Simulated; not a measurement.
# ZrH2 (quintet): one geometry, many settings at scale of all distances = 1.000

What do other methods and options give for ZrH2 (quintet) at this geometry, and how long do they take?

Program: an electronic-structure code, Gaussian basis. Level of theory: the settings change from run to run. These are calculated values, not measurements.

18 further runs of the same task are left out: 2 for a known fault of the program, 12 that didn't finish, 4 set aside as unsound or not needed.

## (1) The geometry

The geometry derives from a PBE0/def2-TZVP stationary point (not a proven minimum). All distances are scaled together. No spin-orbit coupling is included. Elements past krypton take def2 core potentials.

3 atoms, charge 0, spin multiplicity 5.

Atoms are counted from 1 here; the program's logs count them from 0.

Bond lengths: Zr1–H2 1.969 Å, Zr1–H3 1.969 Å. Angles: H2–Zr1–H3 180.0°.

## (2) CCSD/def2-TZVP

in.yaml

```yaml
crystal:
  periodic: [false, false, false]
  atoms:
    - {symbol: Zr, position_ang: [0.000000, 0.000000, 0.000000]}
    - {symbol: H, position_ang: [0.000000, 0.000000, -1.968800]}
    - {symbol: H, position_ang: [0.000000, 0.000000, 1.968800]}
basis:
  gaussian: {orbitals: def2-TZVP}
magnetization: {spin_polarized: true, initial_magnetization: 4}
hamiltonian: {xc: {name: PBE0}}
correlation: {method: ccsd, electrons: all}
accuracy: high
```

Started as:

```bash
$ dft run in.yaml --threads 1 --pin off --events-out ev --progress --plain --max-ram 2393MiB
```

The program printed (excerpt; [...] marks lines left out):

```text
Functional definition: PBE0
  name "PBE0"
  cite "Adamo & Barone, J. Chem. Phys. 110, 6158 (1999) doi:10.1063/1.478522"
  cite "Perdew, Burke & Ernzerhof, Phys. Rev. Lett. 77, 3865 (1996) doi:10.1103/PhysRevLett.77.3865"
  parent pbe
[...]
923 factors; integrals over basis functions are off by at most 3.1e-9 eV
[...]
mean field -1306.15749398 eV, -48.0004025584 hartree, gradient 1.8e-8 eV, S^2 6.007924; 9 other end points of the search recorded, 0 dependent functions left out
reference -1292.15159739 eV, -47.4856953524 hartree; 9, 5 occupied and 43, 47 virtual orbitals, 923 factors
second order -7.11668254 eV of doubles, -0.14246983 eV of singles
cycle   1  -7.12830951 eV  change   -8.9e-1 eV  update   6.6e-2
[...]
cycle  39  -7.55000951 eV  change  -5.4e-10 eV  update  7.7e-10
WARN: these amplitudes may be one of several solutions (largest doubles amplitude 0.08, level shift 6.14 eV)
Total energy: -1299.70160690 eV, -47.7631530843 hartree
```

It took 18 s on 1 thread of Arm Neoverse V1, shared host.

From the report: ⟨S²⟩ of the determinant 6.008 (pure quintet: 6.00); correlation -7.5500 eV; T1 0.025; largest double amplitude 0.08. The orbitals are Kohn-Sham ones, so correlation energy and T1 don't compare with those on Hartree-Fock orbitals. The report flags that the cluster equations may have other roots.

## (3) CASSCF(4,7)/def2-mTZVP

in.yaml

```yaml
crystal:
  periodic: [false, false, false]
  atoms:
    - {symbol: Zr, position_ang: [0.000000, 0.000000, 0.000000]}
    - {symbol: H, position_ang: [0.000000, 0.000000, -1.968800]}
    - {symbol: H, position_ang: [0.000000, 0.000000, 1.968800]}
basis:
  gaussian: {orbitals: def2-mTZVP}
magnetization: {spin_polarized: false, initial_magnetization: 4}
correlation: {active_space: {window: {electrons: 4, orbitals: 7}}}
```

Same command.

The program printed (excerpt; [...] marks lines left out):

```text
Functional definition: HF
  name "HF"
  cite "Fock, Z. Phys. 61, 126 (1930) doi:10.1007/BF01340294"
  parent pbe
[...]
463 factors; integrals over basis functions are off by at most 2.2e-4 eV
[...]
mean field -1292.30854343 eV, -47.4914630130 hartree, gradient 1.4e-6 eV, S^2 6.000000; 30 other end points of the search recorded, 0 dependent functions left out
reference -1292.30854343 eV, -47.4914630130 hartree; 9, 5 occupied and 30, 34 virtual orbitals, 463 factors
state -1292.50171437 eV, -47.4985619138 hartree
the orbitals are reached from a further start. From the first start the search ends at -1292.37412249 eV, -47.4938729990 hartree
Total energy: -1292.50171437 eV, -47.4985619138 hartree
```

Wall time 15 s (1 thread of Arm Neoverse V1, shared host).

From the report: 35 determinants; active occupations 1.00, 0.99, 0.99, 0.99, 0.01, 0.01, 0.01.

## (4) MP2 on ROHF/def2-SVP

Changes to in.yaml since step 3:

```diff
@@ -7,4 +7,6 @@
 basis:
-  gaussian: {orbitals: def2-mTZVP}
+  gaussian: {orbitals: def2-SVP}
 magnetization: {spin_polarized: false, initial_magnetization: 4}
-correlation: {active_space: {window: {electrons: 4, orbitals: 7}}}
+correlation: {method: mp2, electrons: outside_noble_gas}
+scf: {lower_state_search: light}
+output: {forces: true}
```

Launched as before.

The program printed (excerpt; [...] marks lines left out):

```text
Functional definition: HF
  name "HF"
  cite "Fock, Z. Phys. 61, 126 (1930) doi:10.1007/BF01340294"
  parent pbe
[...]
436 factors; integrals over basis functions are off by at most 1.5e-3 eV
[...]
mean field -1292.10502724 eV, -47.4839839308 hartree, gradient 8.4e-6 eV, S^2 6.000000; 32 other end points of the search recorded, 0 dependent functions left out
[...]
4 core orbitals not correlated: weight in the atoms' cores, before any rotation towards them, 0.997 or more for the frozen orbitals, at most 0.002 for the correlated occupied ones
reference -1292.10502724 eV, -47.4839839308 hartree; 5, 1 occupied and 32, 36 virtual orbitals, 436 factors
second order -1.31497354 eV of doubles, -0.01170245 eV of singles
[...]
WARN: the results are in doubt because the forces break the atoms' symmetry
Total energy: -1293.43170323 eV, -47.5327383743 hartree
Atom 0 at     0.000000     0.000000     0.000000 Å, force    -0.000000     0.000000     1.645719 eV/Å
Atom 1 at     0.000000     0.000000    -1.968800 Å, force     0.000000    -0.000001    -1.045475 eV/Å
Atom 2 at     0.000000     0.000000     1.968800 Å, force    -0.000000     0.000000    -0.600244 eV/Å
Dipole moment:    -0.000000    -0.000000    -0.761663 e Å
In doubt: the forces break the atoms' symmetry
```

Run time: 2.9 s. Hardware: 1 thread of Arm Neoverse V1, shared host.

Mind the lines of doubt at the end of the log.

## (5) MP2 on ROHF/def2-SVPD

in.yaml

```yaml
crystal:
  periodic: [false, false, false]
  atoms:
    - {symbol: Zr, position_ang: [0.000000, 0.000000, 0.000000]}
    - {symbol: H, position_ang: [0.000000, 0.000000, -1.968800]}
    - {symbol: H, position_ang: [0.000000, 0.000000, 1.968800]}
basis:
  gaussian: {orbitals: def2-SVPD}
magnetization: {spin_polarized: false, initial_magnetization: 4}
correlation: {method: mp2, electrons: all}
accuracy: high
```

Launched as before.

The program printed (excerpt; [...] marks lines left out):

```text
Functional definition: HF
  name "HF"
  cite "Fock, Z. Phys. 61, 126 (1930) doi:10.1007/BF01340294"
  parent pbe
[...]
928 factors; integrals over basis functions are off by at most 3.1e-9 eV
[...]
mean field -1292.18297941 eV, -47.4868486204 hartree, gradient 1.6e-8 eV, S^2 6.000000; 31 other end points of the search recorded, 0 dependent functions left out
[...]
reference -1292.18297941 eV, -47.4868486204 hartree; 9, 5 occupied and 41, 45 virtual orbitals, 928 factors
second order -5.12658386 eV of doubles, -0.07886741 eV of singles
Total energy: -1297.38843068 eV, -47.6781454259 hartree
```

Run time: 6 s. Hardware: 1 thread of Arm Neoverse V1, shared host.

## (6) BCCD(T)/def2-SVP

in.yaml

```yaml
crystal:
  periodic: [false, false, false]
  atoms:
    - {symbol: Zr, position_ang: [0.000000, 0.000000, 0.000000]}
    - {symbol: H, position_ang: [0.000000, 0.000000, -1.968800]}
    - {symbol: H, position_ang: [0.000000, 0.000000, 1.968800]}
basis:
  gaussian: {orbitals: def2-SVP, fitting: {mean_field: def2-universal-jkfit}}
magnetization: {spin_polarized: true, initial_magnetization: 4}
hamiltonian: {xc: {name: r2SCAN}}
correlation: {method: bccd_t, electrons: valence}
scf: {lower_state_search: light}
```

Same command.

The program printed (excerpt; [...] marks lines left out):

```text
Functional definition: r2SCAN
  name "r2SCAN"
  cite "Furness, Kaplan, Ning, Perdew & Sun, J. Phys. Chem. Lett. 11, 8208 (2020) doi:10.1021/acs.jpclett.0c02405"
  cite "Furness, Kaplan, Ning, Perdew & Sun, J. Phys. Chem. Lett. 11, 9248 (2020) doi:10.1021/acs.jpclett.0c03077"
  parent r2scan
[...]
291 factors; integrals over basis functions are off by at most 3.6e-1 eV
[...]
mean field -1306.95496648 eV, -48.0297091322 hartree, gradient 2.1e-6 eV, S^2 6.007538; 16 other end points of the search recorded, 0 dependent functions left out
reference -1291.75530217 eV, -47.4711317715 hartree; 9, 5 occupied and 32, 36 virtual orbitals, 291 factors
second order -5.59060940 eV of doubles, -0.16279285 eV of singles
cycle   1  -5.67226145 eV  change   -8.4e-1 eV  update   6.6e-2
[...]
cycle  21  -6.08582951 eV  change    2.5e-7 eV  update   6.7e-6
perturbative correction -0.19540818 eV, -0.0071811180 hartree
WARN: these amplitudes may be one of several solutions (largest doubles amplitude 0.10, level shift 6.29 eV)
Total energy: -1298.03653985 eV, -47.7019629988 hartree
```

Wall time 31 s (1 thread of Arm Neoverse V1, shared host).

From the report: ⟨S²⟩ of the determinant 6.008 (pure quintet: 6.00); correlation -6.2812 eV; largest double amplitude 0.10. The report flags that the cluster equations may have other roots.

## (7) All runs side by side

Where basis and cores are those of an earlier FCI/def2-SVP run (-1294.2372 eV), and the state is the same kind, the miss against it is given. † marks a result that the program doubts.

```
                                  level         correlated  functions  energy (eV)  from FCI (meV)   time
    CCSD/def2-TZVP (on PBE0 orbitals) †                all         52   -1299.7016                   18 s
                 CASSCF(4,7)/def2-mTZVP                            39   -1292.5017                   15 s
                 MP2 on ROHF/def2-SVP †  outside noble gas         41   -1293.4317           805.5  2.9 s
                  MP2 on ROHF/def2-SVPD                all         50   -1297.3884                    6 s
BCCD(T)/def2-SVP (on r2SCAN orbitals) †            valence         41   -1298.0365                   31 s
```

## (8) Summary of results

| quantity | value |
| --- | --- |
| runs | 5 |
| quickest | MP2 on ROHF/def2-SVP †, 2.9 s |
| slowest | BCCD(T)/def2-SVP (on r2SCAN orbitals) †, 31 s |

What this shows: Total energies in different bases, with other cores or another treatment of relativity can't be set against each other. BCCD(T)/def2-SVP (on r2SCAN orbitals) † took 11 times as long as MP2 on ROHF/def2-SVP †; the jobs differ in more than the method.
